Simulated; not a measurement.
# ZrNbN2 (R-3m): notebook

One crystal, ZrNbN2, is run at these levels: PBEsol; tasks: single point.

Program: an electronic-structure code. These are calculated values, not measurements. Logs are shortened: lines on timing, memory, paths and dates and some standing lists are left out, and cuts for length are marked.

### Step 1. The structure

Symmetry: R-3m, No. 166, trigonal system. Conventional cell: a = 3.223 Å, b = 3.223 Å, c = 15.518 Å, α = 90.00°, β = 90.00°, γ = 120.00°. Nb (site symmetry -3m) is surrounded by 6 N at 2.26 Å. Zr (site symmetry -3m) is surrounded by 6 N at 2.27 Å. N (site symmetry 3m) is surrounded by 3 Nb at 2.26 Å and 3 Zr at 2.27 Å.

The cell comes from a database or a generator and needn't be the stable form of this composition.

### Step 2. Single point, PBEsol, 10.94 Å³/atom (volume scaled by 0.94)

File input.yaml:

```yaml
crystal:
  lattice:
    - [1.5787020071, 0.9114640287, 5.0671075647]
    - [-1.5787020071, 0.9114640287, 5.0671075647]
    - [0.0, -1.8229280575, 5.0671075647]
  atoms:
    - { symbol: Nb, position: [0.0, 0.0, 0.0] }
    - { symbol: Zr, position: [0.5, 0.5, 0.5] }
    - { symbol: "N", position: [0.250783, 0.250783, 0.250783] }
    - { symbol: "N", position: [0.749217, 0.749217, 0.749217] }
kpoints:
  mp_grid: { grid: [10, 10, 10] }
scf:
  occupations: { method: fermi_dirac, width: 0.05 }
hamiltonian:
  xc: pbesol
  pseudopotentials: { kind: all_electron, lapw: { basis_error: 0.001 } }
output:
  forces: true
  stress: true
  eigenvalues: true
```

Potentials or basis: all-electron LAPW, scalar-relativistic.

The run is started by

```console
$ dft run input.yaml --threads 2 --pin off --max-ram 8192MiB --backend cpu --events-out ev --progress --plain --runs-dir out
```

Log:

```text
Warning: RAYON_NUM_THREADS=2 ignored (pool sized by the plan → 2); use --threads N
LAPW: plane waves up to 9.015 Å⁻¹, error target 1.0e-3 eV per atom; small_component_spin mean_spin; N in spheres of 1.005 Å, 7 of its electrons in bands, Dirac shells []; Zr in spheres of 1.208 Å, 30 of its electrons in bands, Dirac shells []; Nb in spheres of 1.208 Å, 31 of its electrons in bands, Dirac shells [] (how accurate: hamiltonian.pseudopotentials.lapw.basis_error, Limitations)
Engine: dft, aarch64-unknown-linux-gnu
Pseudopotentials: kind: all_electron
Pseudopotential: Nb, LAPW, valence charge 31, lapw/all_electron/scalar/gaussian/Nb, Koelling and Harmon's equation, gaussian nucleus
Pseudopotential: Zr, LAPW, valence charge 30, lapw/all_electron/scalar/gaussian/Zr, Koelling and Harmon's equation, gaussian nucleus
Pseudopotential: N, LAPW, valence charge 7, lapw/all_electron/scalar/gaussian/N, Koelling and Harmon's equation, gaussian nucleus
Functional definition: PBEsol
  exchange = pbesol_x
  correlation = pbesol_c
Crystal: 4 atoms, lattice volume = 43.747 Å³
Basis set: ecut = 309.64582086142013 eV, 549 PW (Γ), FFT grids on a1−a3, a2−a3, a3, exchange–correlation at level 2
Bands: 45, of which v1, the nominal top of the filled ones, is band 38 counted from 1 (37 counted from 0)
Symmetry: 12 space group operations
Space group: R-3m (ITA 166), of the structure as read, at distance tolerance 3.5e-5 Å
k-points: 116 of 1000
Non-local potential: Nb, projectors of the file, none
Non-local potential: Zr, projectors of the file, none
Non-local potential: N, projectors of the file, none
Initial density: superposition of atomic densities (chi_scale 0.1, normalization cell, long waves kept (reshape's long-wave potential 0.05 eV rms))
Initial wavefunctions: plane waves of lowest kinetic energy (no species holds an atomic orbital)
Functional: x = pbesol(κ = 0.804, μ = 0.12345679012345678), c = pbesol(β = 0.046)
iter 1 solved again at ethr=2.29e-2 eV; its pass at ethr=1.00e-1 eV (dr2=1.72e1 eV) is discarded
SCF iter   1: F=—  HF=-204742.446051 eV  |F-HF|=—  |Δ(HF+E_count)|=         —  Δρ=1.53e-1  dr2=1.72e1  ethr=2.29e-2  ⟨swp⟩=2.0  Hψ=33435  notcnv=0
preconditioner: auto → Kerker (q_TF=auto, 2.985 Å⁻¹)  [metal: Δε(μ)=0.020 eV  Ē_g=19.673 eV  σ=0.050 eV  W_gap=0.10  n_scr=22 (ndim 8)  ℏωp=31.3 eV  f_vac=0.000  D(μ)=1.36/eV (n_scr^D=8)]
iter 2 solved again at ethr=3.20e-4 eV; its pass at ethr=2.29e-2 eV (dr2=2.40e-1 eV) is discarded
SCF iter   2: F=—  HF=-204736.641252 eV  |F-HF|=—  |Δ(HF+E_count)|=    5.80e0  Δρ=2.42e-2  dr2=2.39e-1  ethr=3.20e-4  ⟨swp⟩=2.0  Hψ=25771  notcnv=0
SCF iter   3: F=—  HF=-204736.473481 eV  |F-HF|=—  |Δ(HF+E_count)|=         —  Δρ=3.80e-2  dr2=1.11e0  ethr=3.18e-4  ⟨swp⟩=3.0  Hψ=17350  notcnv=0
the basis was enlarged: its passes take 357.0 KiB over the memory plan, 2 of 2 planned eigensolver slots
SCF iter   4: F=—  HF=-204736.328639 eV  |F-HF|=—  |Δ(HF+E_count)|=   1.45e-1  Δρ=8.72e-3  dr2=1.86e-2  ethr=3.18e-4  ⟨swp⟩=3.0  Hψ=16794  notcnv=0
SCF iter   5: F=—  HF=-204736.299019 eV  |F-HF|=—  |Δ(HF+E_count)|=   2.96e-2  Δρ=2.98e-3  dr2=6.98e-3  ethr=2.48e-5  ⟨swp⟩=3.0  Hψ=16730  notcnv=0
SCF iter   6: F=—  HF=-204736.295394 eV  |F-HF|=—  |Δ(HF+E_count)|=   3.63e-3  Δρ=1.63e-3  dr2=1.89e-3  ethr=9.30e-6  ⟨swp⟩=2.2  Hψ=15886  notcnv=0
SCF iter   7: F=—  HF=-204736.294609 eV  |F-HF|=—  |Δ(HF+E_count)|=   7.86e-4  Δρ=5.68e-4  dr2=2.68e-4  ethr=2.52e-6  ⟨swp⟩=2.0  Hψ=15856  notcnv=0
SCF iter   8: F=—  HF=-204736.294594 eV  |F-HF|=—  |Δ(HF+E_count)|=   1.47e-5  Δρ=3.22e-4  dr2=8.06e-5  ethr=3.57e-7  ⟨swp⟩=2.0  Hψ=15852  notcnv=0
SCF iter   9: F=—  HF=-204736.294567 eV  |F-HF|=—  |Δ(HF+E_count)|=   2.72e-5  Δρ=1.51e-4  dr2=1.82e-5  ethr=1.07e-7  ⟨swp⟩=2.0  Hψ=15854  notcnv=0
SCF iter  10: F=—  HF=-204736.294563 eV  |F-HF|=—  |Δ(HF+E_count)|=   4.15e-6  Δρ=4.15e-5  dr2=1.34e-6  ethr=2.42e-8  ⟨swp⟩=2.0  Hψ=15854  notcnv=0
SCF iter  11: F=-204736.294562 eV  HF=-204736.294562 eV  |F-HF|=2.52e-8  |Δ(HF+E_count)|=   3.90e-7  Δρ=8.70e-6  dr2=4.43e-8  ethr=1.79e-9  ⟨swp⟩=2.0  Hψ=15854  notcnv=0
SCF 1 converged in 11 iterations: F = -204736.294562 eV  dr2 = 4.43e-8
SCF converged after 11 iterations
Free energy (F): -204736.294562 eV
Harris-Foulkes:  -204736.294562 eV  (|F-HF|=2.52e-8)
Internal energy: -204736.282187 eV  (E = F + TS)
E sigma→0 (E₀):  -204736.288375 eV
Entropy (-TS):   -0.012375 eV (-3.094 meV/atom)
Fermi energy:    21.447973 eV
--- Per-component energies (eV) ---
  E_band       = -9832.704579
  E_kinetic    = 211526.698479
  E_xc         = -6605.948398
  E_electrostatic = -409657.032267  (all electrons and nuclei)
  E_smearing   = -0.012375  (= −TS)
  E_closure    = 0.000000  (closes the sum)
  E_atoms      = -204694.072680  (free atoms, spherical and without spin; not in F)
  Σ components = -204736.294562   (vs F -204736.294562, Δ=0.00e0)
  Basis errors (estimates in eV, not in F): energy 3.4e-4 per atom: plane waves 3.0e-4 (1.7e-4 summed), levels above the bands 1.8e-44, relativity 1.5e-8, radial functions 4.7e-5, core shells 2.4e-12; eigenvalues (radial functions only) 1.1e-6; not estimated: angular momenta, meshes, grids; target (lapw.basis_error) 1.0e-3; muffin-tin radii N 1.005 Å, Zr 1.208 Å, Nb 1.208 Å
--- Forces (eV/Å), atoms counted from 1 ---
  atom   1  Nb    -0.00000000     0.00000000    -0.00000000
  atom   2  Zr    -0.00000000     0.00000000    -0.00000000
  atom   3  N     -0.00000000    -0.00000000     0.16036658
  atom   4  N      0.00000000     0.00000000    -0.16036658
  max |Σ_I F_I| component: 2.78e-17 eV/Å
--- Stress (GPa, compression-positive) ---
        4.205930       0.000000      -0.000000
        0.000000       4.205930      -0.000000
       -0.000000      -0.000000       6.064745
  P = ⅓ Tr σ = 4.8255 GPa (48.255 kbar)
--- Band table (eV; the first three rows and the last of 116) ---
  k-point 0: bands = ["-414.3718", "-377.1584", "-354.6227", "-354.6227", "-322.5119", "-322.5119", "-322.5047", "-290.2903", "-290.2859", "-290.2859", "-172.3850", "-172.3850", "-172.3621", "-172.3621", "-172.3607", "-147.7199", "-147.7199", "-147.7175", "-147.7142", "-147.7142", "-34.4728", "-27.9285", "-10.8134", "-10.3364", "-10.3364", "-6.2916", "-5.6320", "-5.6320", "4.4627", "7.0910", "12.8829", "14.8189", "14.8189", "18.4314", "18.4314", "18.5222", "20.0604", "20.0604", "20.3566", "22.2087", "22.2087", "24.1645", "24.1645", "24.2814", "24.8798"]
  k-point 1: bands = ["-414.3718", "-377.1584", "-354.6227", "-354.6227", "-322.5119", "-322.5119", "-322.5047", "-290.2903", "-290.2859", "-290.2859", "-172.3850", "-172.3850", "-172.3621", "-172.3621", "-172.3607", "-147.7199", "-147.7199", "-147.7175", "-147.7142", "-147.7142", "-34.4656", "-27.9160", "-10.7922", "-10.4060", "-10.3510", "-6.2767", "-5.7544", "-5.6557", "4.6701", "6.8946", "13.1532", "14.9378", "15.0585", "17.3406", "17.9857", "18.0123", "20.0609", "20.6275", "20.8317", "22.5000", "23.1606", "23.5879", "24.0729", "24.0818", "25.4479"]
  k-point 2: bands = ["-414.3718", "-377.1584", "-354.6227", "-354.6227", "-322.5119", "-322.5119", "-322.5047", "-290.2903", "-290.2859", "-290.2859", "-172.3850", "-172.3850", "-172.3621", "-172.3621", "-172.3607", "-147.7199", "-147.7199", "-147.7175", "-147.7142", "-147.7142", "-34.4466", "-27.8829", "-10.7372", "-10.5839", "-10.3891", "-6.2372", "-6.0594", "-5.7171", "5.1794", "6.4820", "13.7714", "15.2415", "15.5588", "15.7554", "17.1888", "17.3141", "19.8705", "21.6350", "21.8618", "22.6741", "23.2667", "23.7837", "24.0202", "24.5729", "26.8003"]
  k-point 115: bands = ["-414.3718", "-377.1584", "-354.6227", "-354.6227", "-322.5119", "-322.5119", "-322.5047", "-290.2903", "-290.2859", "-290.2859", "-172.3850", "-172.3850", "-172.3621", "-172.3621", "-172.3607", "-147.7199", "-147.7199", "-147.7175", "-147.7142", "-147.7142", "-34.4723", "-27.9310", "-10.7445", "-10.3361", "-10.3361", "-6.4377", "-5.6336", "-5.6336", "5.6715", "5.7269", "15.0719", "15.3490", "15.8840", "15.8840", "16.2656", "16.2656", "21.1526", "21.1526", "21.1824", "21.9525", "22.4407", "22.4407", "25.3579", "25.3579", "26.4981"]
```

Wall time 44 s (2 threads of Arm Neoverse V2, shared host); peak memory 0.88 GiB.

What came out:

```yaml
Free_energy: -204736.2946 eV
Pressure: 4.8 GPa
Largest_force: 0.160 eV/Å
Band_gap_on_the_k_mesh: none (metal or under the smearing width)
```

### Step 3. Single point, PBEsol, 11.17 Å³/atom (volume scaled by 0.96)

input.yaml, as its differences from that of step 2:

```diff
@@ -2,5 +2,5 @@
   lattice:
-    - [1.5787020071, 0.9114640287, 5.0671075647]
-    - [-1.5787020071, 0.9114640287, 5.0671075647]
-    - [0.0, -1.8229280575, 5.0671075647]
+    - [1.5898199931, 0.917883001, 5.1027925965]
+    - [-1.5898199931, 0.917883001, 5.1027925965]
+    - [0.0, -1.835766002, 5.1027925965]
   atoms:
```

Potentials or basis: all-electron LAPW, scalar-relativistic.

The run is started by

```console
$ dft run input.yaml --threads 2 --pin off --max-ram 8192MiB --backend cpu --events-out ev --progress --plain --runs-dir out
```

Wall time 39 s (2 threads of Arm Neoverse V2, shared host); peak memory 0.88 GiB.

Results (log left out):

- Free energy: -204736.3035 eV
- Pressure: -1.6 GPa
- Largest force: 0.135 eV/Å
- Band gap on the k mesh: none (metal or under the smearing width)

### Step 4. Single point, PBEsol, 11.40 Å³/atom (volume scaled by 0.98)

input.yaml, as its differences from that of step 3:

```diff
@@ -2,5 +2,5 @@
   lattice:
-    - [1.5898199931, 0.917883001, 5.1027925965]
-    - [-1.5898199931, 0.917883001, 5.1027925965]
-    - [0.0, -1.835766002, 5.1027925965]
+    - [1.6007846154, 0.9242134286, 5.1379853816]
+    - [-1.6007846154, 0.9242134286, 5.1379853816]
+    - [0.0, -1.8484268573, 5.1379853816]
   atoms:
```

The run is started by

```console
$ dft run input.yaml --threads 2 --pin off --max-ram 8192MiB --backend cpu --events-out ev --progress --plain --runs-dir out
```

Run time: 39 s. Hardware: 2 threads of Arm Neoverse V2, shared host; peak memory 0.89 GiB.

It converged, with:

```
Free energy            : -204736.2771 eV
Pressure               : -7.4 GPa
Largest force          : 0.111 eV/Å
Band gap on the k mesh : none (metal or under the smearing width)
```

### Step 5. Single point, PBEsol, 11.63 Å³/atom

input.yaml, as its differences from that of step 4:

```diff
@@ -2,5 +2,5 @@
   lattice:
-    - [1.6007846154, 0.9242134286, 5.1379853816]
-    - [-1.6007846154, 0.9242134286, 5.1379853816]
-    - [0.0, -1.8484268573, 5.1379853816]
+    - [1.6116010558, 0.9304583034, 5.1727025522]
+    - [-1.6116010558, 0.9304583034, 5.1727025522]
+    - [0.0, -1.8609166068, 5.1727025522]
   atoms:
```

The run is started by

```console
$ dft run input.yaml --threads 2 --pin off --max-ram 8192MiB --backend cpu --events-out ev --progress --plain --runs-dir out
```

Wall time 39 s (2 threads of Arm Neoverse V2, shared host); peak memory 0.88 GiB.

It converged, with:

| Property | Result |
| --- | --- |
| Free energy | -204736.2190 eV |
| Pressure | -12.5 GPa |
| Largest force | 0.088 eV/Å |
| Band gap on the k mesh | none (metal or under the smearing width) |

### Step 6. Single point, PBEsol, 11.87 Å³/atom (volume scaled by 1.02)

input.yaml, as its differences from that of step 5:

```diff
@@ -2,5 +2,5 @@
   lattice:
-    - [1.6116010558, 0.9304583034, 5.1727025522]
-    - [-1.6116010558, 0.9304583034, 5.1727025522]
-    - [0.0, -1.8609166068, 5.1727025522]
+    - [1.6222742215, 0.9366204585, 5.2069598588]
+    - [-1.6222742215, 0.9366204585, 5.2069598588]
+    - [0.0, -1.873240917, 5.2069598588]
   atoms:
```

Potentials or basis: all-electron LAPW, scalar-relativistic.

The run is started by

```console
$ dft run input.yaml --threads 2 --pin off --max-ram 8192MiB --backend cpu --events-out ev --progress --plain --runs-dir out
```

Run time: 39 s. Hardware: 2 threads of Arm Neoverse V2, shared host; peak memory 0.89 GiB.

Results (log left out):

```yaml
Free_energy: -204736.1327 eV
Pressure: -17.1 GPa
Largest_force: 0.066 eV/Å
Band_gap_on_the_k_mesh: none (metal or under the smearing width)
```

### Step 7. Single point, PBEsol, 12.10 Å³/atom (volume scaled by 1.04)

input.yaml, as its differences from that of step 6:

```diff
@@ -2,5 +2,5 @@
   lattice:
-    - [1.6222742215, 0.9366204585, 5.2069598588]
-    - [-1.6222742215, 0.9366204585, 5.2069598588]
-    - [0.0, -1.873240917, 5.2069598588]
+    - [1.6328087649, 0.94270258, 5.2407722339]
+    - [-1.6328087649, 0.94270258, 5.2407722339]
+    - [0.0, -1.8854051599, 5.2407722339]
   atoms:
```

The run is started by

```console
$ dft run input.yaml --threads 2 --pin off --max-ram 8192MiB --backend cpu --events-out ev --progress --plain --runs-dir out
```

It took 41 s on 2 threads of Arm Neoverse V2, shared host; peak memory 0.89 GiB.

It converged, with:

```
Free energy            : -204736.0211 eV
Pressure               : -21.2 GPa
Largest force          : 0.046 eV/Å
Band gap on the k mesh : none (metal or under the smearing width)
```

### Step 8. Single point, PBEsol, 12.33 Å³/atom (volume scaled by 1.06)

input.yaml, as its differences from that of step 7:

```diff
@@ -2,5 +2,5 @@
   lattice:
-    - [1.6328087649, 0.94270258, 5.2407722339]
-    - [-1.6328087649, 0.94270258, 5.2407722339]
-    - [0.0, -1.8854051599, 5.2407722339]
+    - [1.6432091011, 0.9487072169, 5.2741538488]
+    - [-1.6432091011, 0.9487072169, 5.2741538488]
+    - [0.0, -1.8974144338, 5.2741538488]
   atoms:
```

The run is started by

```console
$ dft run input.yaml --threads 2 --pin off --max-ram 8192MiB --backend cpu --events-out ev --progress --plain --runs-dir out
```

Wall time 41 s (2 threads of Arm Neoverse V2, shared host); peak memory 0.89 GiB.

The run converged. Its results:

```
Free energy            : -204735.8869 eV
Pressure               : -24.9 GPa
Largest force          : 0.026 eV/Å
Band gap on the k mesh : none (metal or under the smearing width)
```
